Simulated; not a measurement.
# BF₃H₃P: one molecule under many settings, part 2 of 2

Gaussian basis; the settings change from run to run.

**7. BLYP/def2-TZVP**

Set apart from the defaults: unrestricted orbitals, coordinates scaled by 1.05, D4 dispersion, high accuracy.

Input file in.yaml:

```yaml
crystal:
  periodic: [false, false, false]
  atoms:
    - {symbol: B, position_ang: [-0.083950, 1.006126, 0.528149]}
    - {symbol: P, position_ang: [0.058018, -0.695332, -0.365109]}
    - {symbol: F, position_ang: [0.316481, -2.006335, 0.549591]}
    - {symbol: F, position_ang: [-1.213737, -1.199020, -1.231793]}
    - {symbol: F, position_ang: [1.237698, -0.874807, -1.459803]}
    - {symbol: H, position_ang: [-1.073935, 0.838271, 1.301962]}
    - {symbol: H, position_ang: [-0.279342, 1.813754, -0.429217]}
    - {symbol: H, position_ang: [1.038766, 1.117343, 1.106219]}
basis:
  gaussian: {orbitals: def2-TZVP}
magnetization: {spin_polarized: true, initial_magnetization: 0}
hamiltonian: {xc: {name: BLYP}, dispersion: d4}
accuracy: high
output: {forces: true}
```

Launch:

```
$ dft run in.yaml --threads 4 --pin off --events-out ev --progress --plain --max-ram 10444MiB
```

The program printed, shortened:

```text
Functional definition: BLYP
  name "BLYP"
  cite "Becke, Phys. Rev. A 38, 3098 (1988) doi:10.1103/PhysRevA.38.3098"
  cite "Lee, Yang & Parr, Phys. Rev. B 37, 785 (1988) doi:10.1103/PhysRevB.37.785"
[...]
3116 factors; integrals over basis functions are off by at most 2.3e-8 eV
[...]
mean field -18170.31768611 eV, -667.7468586808 hartree, gradient 3.4e-8 eV, S^2 0.000000; 0 other end points of the search recorded, 0 dependent functions left out
[...]
reference -18170.31773927 eV, -667.7468606344 hartree; 25, 25 occupied and 154, 154 virtual orbitals, 3116 factors
Total energy: -18170.63772956 eV, -667.7586200608 hartree
Atom 0 at    -0.083950     1.006126     0.528149 Å, force    -0.028457     0.341078     0.179436 eV/Å
Atom 1 at     0.058018    -0.695332    -0.365109 Å, force     0.083936    -1.005824    -0.527647 eV/Å
Atom 2 at     0.316481    -2.006335     0.549591 Å, force    -0.224053     1.099652    -0.844971 eV/Å
Atom 3 at    -1.213737    -1.199020    -1.231793 Å, force     1.133621     0.383373     0.735505 eV/Å
Atom 4 at     1.237698    -0.874807    -1.459803 Å, force    -1.041331     0.095722     0.937896 eV/Å
Atom 5 at    -1.073935     0.838271     1.301962 Å, force     0.856495     0.053985    -0.710887 eV/Å
Atom 6 at    -0.279342     1.813754    -0.429217 Å, force     0.175061    -0.782701     0.773761 eV/Å
Atom 7 at     1.038766     1.117343     1.106219 Å, force    -0.955272    -0.185285    -0.543093 eV/Å
Dipole moment:     0.016855    -0.202010    -0.106092 e Å
```

Wall time 9 s (4 threads of Arm Neoverse V1, shared host); peak memory 0.79 GiB.

Largest force 1.405 eV/Å, dipole 1.10 D, ⟨S²⟩ 0.000.

**8. wPBEh/def2-SVP**

This run has a grid of angular degree 47.

Input file in.yaml:

```yaml
crystal:
  periodic: [false, false, false]
  atoms:
    - {symbol: B, position_ang: [-0.079952, 0.958215, 0.503000]}
    - {symbol: P, position_ang: [0.055255, -0.662221, -0.347723]}
    - {symbol: F, position_ang: [0.301411, -1.910795, 0.523420]}
    - {symbol: F, position_ang: [-1.155940, -1.141923, -1.173136]}
    - {symbol: F, position_ang: [1.178760, -0.833150, -1.390288]}
    - {symbol: H, position_ang: [-1.022795, 0.798353, 1.239964]}
    - {symbol: H, position_ang: [-0.266040, 1.727384, -0.408778]}
    - {symbol: H, position_ang: [0.989301, 1.064136, 1.053542]}
basis:
  gaussian: {orbitals: def2-SVP, final_grid: {core_spheres: 20, valence_spheres: 16, degree: 47}}
hamiltonian: {xc: {name: wPBEh}}
output: {forces: true}
```

Launched as before.

The program printed, shortened:

```text
Functional definition: wPBEh
  name "wPBEh"
  cite "Heyd, Scuseria & Ernzerhof, J. Chem. Phys. 118, 8207 (2003) doi:10.1063/1.1564060"
  cite "Krukau, Vydrov, Izmaylov & Scuseria, J. Chem. Phys. 125, 224106 (2006) doi:10.1063/1.2404663"
  cite "Heyd & Scuseria, J. Chem. Phys. 120, 7274 (2004) doi:10.1063/1.1668634"
  cite "Ernzerhof & Perdew, J. Chem. Phys. 109, 3313 (1998) doi:10.1063/1.476928"
  cite "Perdew, Burke & Ernzerhof, Phys. Rev. Lett. 77, 3865 (1996) doi:10.1103/PhysRevLett.77.3865"
  parent pbe
[...]
836 factors; integrals over basis functions are off by at most 9.9e-4 eV
72 factors; integrals over basis functions are off by at most 5.4e-7 eV
[...]
mean field -18145.58737979 eV, -666.8380366864 hartree, gradient 4.1e-5 eV, S^2 0.000000; 0 other end points of the search recorded, 0 dependent functions left out
[...]
reference -18145.58740607 eV, -666.8380376522 hartree; 25, 25 occupied and 64, 64 virtual orbitals, 836 factors
Total energy: -18145.58740607 eV, -666.8380376522 hartree
Atom 0 at    -0.079952     0.958215     0.503000 Å, force     0.011801    -0.141566    -0.074205 eV/Å
Atom 1 at     0.055255    -0.662221    -0.347723 Å, force    -0.130891     1.569471     0.824028 eV/Å
Atom 2 at     0.301411    -1.910795     0.523420 Å, force     0.205013    -1.043734     0.720580 eV/Å
Atom 3 at    -1.155940    -1.141923    -1.173136 Å, force    -1.006056    -0.404815    -0.689298 eV/Å
Atom 4 at     1.178760    -0.833150    -1.390288 Å, force     0.934180    -0.148203    -0.869595 eV/Å
Atom 5 at    -1.022795     0.798353     1.239964 Å, force    -0.177848    -0.018460     0.144317 eV/Å
Atom 6 at    -0.266040     1.727384    -0.408778 Å, force    -0.035925     0.155820    -0.165082 eV/Å
Atom 7 at     0.989301     1.064136     1.053542 Å, force     0.199725     0.031486     0.109256 eV/Å
Dipole moment:     0.026581    -0.318597    -0.167313 e Å
```

Wall time 1.7 s (4 threads of Arm Neoverse V1, shared host).

Largest force 1.777 eV/Å, dipole 1.73 D.

**9. RPBE/aug-pcseg-2**

This run has atoms shaken by 0.15 Å, density fitting with def2-universal-jkfit, finite nuclei.

Input file in.yaml:

```yaml
crystal:
  periodic: [false, false, false]
  atoms:
    - {symbol: B, position_ang: [-0.383861, 0.757369, 0.398832]}
    - {symbol: P, position_ang: [0.167694, -0.438270, -0.481145]}
    - {symbol: F, position_ang: [0.346311, -1.957654, 0.677117]}
    - {symbol: F, position_ang: [-1.058426, -1.358405, -1.055697]}
    - {symbol: F, position_ang: [1.189407, -0.527476, -1.372337]}
    - {symbol: H, position_ang: [-0.780953, 0.594426, 1.159739]}
    - {symbol: H, position_ang: [-0.024326, 1.689169, -0.468434]}
    - {symbol: H, position_ang: [0.952971, 1.188635, 0.945939]}
basis:
  gaussian: {orbitals: aug-pcseg-2, fitting: {mean_field: def2-universal-jkfit}, nuclear_model: gaussian}
hamiltonian: {xc: {name: RPBE}}
output: {forces: true}
```

Same command.

The program printed, shortened:

```text
Functional definition: RPBE
  name "RPBE"
  cite "Hammer, Hansen & Nørskov, Phys. Rev. B 59, 7413 (1999) doi:10.1103/PhysRevB.59.7413"
  cite "Perdew, Burke & Ernzerhof, Phys. Rev. Lett. 77, 3865 (1996) doi:10.1103/PhysRevLett.77.3865"
[...]
488 factors; integrals over basis functions are off by at most 1.3e0 eV
[...]
mean field -18162.81135018 eV, -667.4710059235 hartree, gradient 5.3e-5 eV, S^2 0.000000; 0 other end points of the search recorded, 0 dependent functions left out
[...]
reference -18162.81141729 eV, -667.4710083897 hartree; 25, 25 occupied and 278, 278 virtual orbitals, 488 factors
Total energy: -18162.81141729 eV, -667.4710083897 hartree
Atom 0 at    -0.383861     0.757369     0.398832 Å, force    10.574234    11.691692   -11.438502 eV/Å
Atom 1 at     0.167694    -0.438270    -0.481145 Å, force    -9.070890   -10.601510     8.095969 eV/Å
Atom 2 at     0.346311    -1.957654     0.677117 Å, force     0.880155     2.712941    -1.820598 eV/Å
Atom 3 at    -1.058426    -1.358405    -1.055697 Å, force     0.903884     1.273087    -1.148983 eV/Å
Atom 4 at     1.189407    -0.527476    -1.372337 Å, force     9.645301    -0.632234    -8.750752 eV/Å
Atom 5 at    -0.780953     0.594426     1.159739 Å, force    -9.543439    -2.737790    15.224022 eV/Å
Atom 6 at    -0.024326     1.689169    -0.468434 Å, force    -1.577497    -0.376656     0.960697 eV/Å
Atom 7 at     0.952971     1.188635     0.945939 Å, force    -1.811747    -1.329531    -1.121854 eV/Å
Dipole moment:     0.271736     0.473102    -0.472720 e Å
```

Run time: 3.2 s. Hardware: 4 threads of Arm Neoverse V1, shared host.

Largest force 19.477 eV/Å, dipole 3.47 D.

**10. RPBE/def2-TZVPD**

Options: D4 dispersion.

Input file in.yaml:

```yaml
crystal:
  periodic: [false, false, false]
  atoms:
    - {symbol: B, position_ang: [-0.079952, 0.958215, 0.503000]}
    - {symbol: P, position_ang: [0.055255, -0.662221, -0.347723]}
    - {symbol: F, position_ang: [0.301411, -1.910795, 0.523420]}
    - {symbol: F, position_ang: [-1.155940, -1.141923, -1.173136]}
    - {symbol: F, position_ang: [1.178760, -0.833150, -1.390288]}
    - {symbol: H, position_ang: [-1.022795, 0.798353, 1.239964]}
    - {symbol: H, position_ang: [-0.266040, 1.727384, -0.408778]}
    - {symbol: H, position_ang: [0.989301, 1.064136, 1.053542]}
basis:
  gaussian: {orbitals: def2-TZVPD}
hamiltonian: {xc: {name: RPBE}, dispersion: d4}
output: {forces: true}
```

The command is unchanged.

The program printed, shortened:

```text
Functional definition: RPBE
  name "RPBE"
  cite "Hammer, Hansen & Nørskov, Phys. Rev. B 59, 7413 (1999) doi:10.1103/PhysRevB.59.7413"
  cite "Perdew, Burke & Ernzerhof, Phys. Rev. Lett. 77, 3865 (1996) doi:10.1103/PhysRevLett.77.3865"
[...]
1184 factors; their error is unknown
[...]
mean field -18169.72093438 eV, -667.7249284593 hartree, gradient 3.1e-5 eV, S^2 0.000000; 0 other end points of the search recorded, 0 dependent functions left out
[...]
reference -18169.72099189 eV, -667.7249305726 hartree; 25, 25 occupied and 202, 202 virtual orbitals, 1184 factors
Total energy: -18170.29046979 eV, -667.7458584995 hartree
Atom 0 at    -0.079952     0.958215     0.503000 Å, force    -0.007827     0.093649     0.049210 eV/Å
Atom 1 at     0.055255    -0.662221    -0.347723 Å, force    -0.095428     1.143984     0.600407 eV/Å
Atom 2 at     0.301411    -1.910795     0.523420 Å, force     0.201392    -0.982476     0.768708 eV/Å
Atom 3 at    -1.155940    -1.141923    -1.173136 Å, force    -1.024820    -0.335432    -0.658740 eV/Å
Atom 4 at     1.178760    -0.833150    -1.390288 Å, force     0.939650    -0.075616    -0.841310 eV/Å
Atom 5 at    -1.022795     0.798353     1.239964 Å, force    -0.134534    -0.004272     0.113619 eV/Å
Atom 6 at    -0.266040     1.727384    -0.408778 Å, force    -0.027836     0.126862    -0.119131 eV/Å
Atom 7 at     0.989301     1.064136     1.053542 Å, force     0.149401     0.033300     0.087238 eV/Å
Dipole moment:     0.024629    -0.295197    -0.155005 e Å
```

It took 2.3 s on 4 threads of Arm Neoverse V1, shared host.

Largest force 1.295 eV/Å, dipole 1.61 D.

**11. The runs in one table**

```csv
level,charge,multiplicity,geometry,functions,energy (eV),time
r2SCAN50/6-31++G**,0,1,shaken,117,-18155.194,3 s
wPBEh/def2-SVP,0,1,relaxed,89,-18145.588,2.9 s
r2SCAN/def2-SVP,0,1,shaken,89,-18151.398,1.6 s
BHLYP/cc-pVTZ,0,1,relaxed,196,-18167.616,1.6 s
revPBE/6-31G*,0,1,shaken,85,-18159.694,0.55 s
BLYP/def2-TZVP,0,1,scaled,179,-18170.638,9 s
wPBEh/def2-SVP,0,1,relaxed,89,-18145.587,1.7 s
RPBE/aug-pcseg-2,0,1,shaken,303,-18162.811,3.2 s
RPBE/def2-TZVPD,0,1,relaxed,227,-18170.290,2.3 s
```

**12. Summary of results**

The summary covers parts 1 to 2.

```
                                         quantity                  value
                                             runs                      9
                                         quickest  revPBE/6-31G*, 0.55 s
                                          slowest    BLYP/def2-TZVP, 9 s
spread of total energies, same state and geometry                24.7 eV
                  dipole, same state and geometry         1.61 to 1.73 D
```

What this shows: Run time spans a factor of 16, from revPBE/6-31G* to BLYP/def2-TZVP. The jobs differ in tasks and options as well as level. The totals spread over 25 eV; they can't be compared across methods or bases. At the PBE0-D4/def2-TZVP geometry and in the same state, runs without warnings or point charges leave forces up to 1.78 eV/Å (wPBEh/def2-SVP), against 24.1 eV/Å where the atoms were moved. At that geometry and state the dipole changes by 8 % between the lowest and highest value.
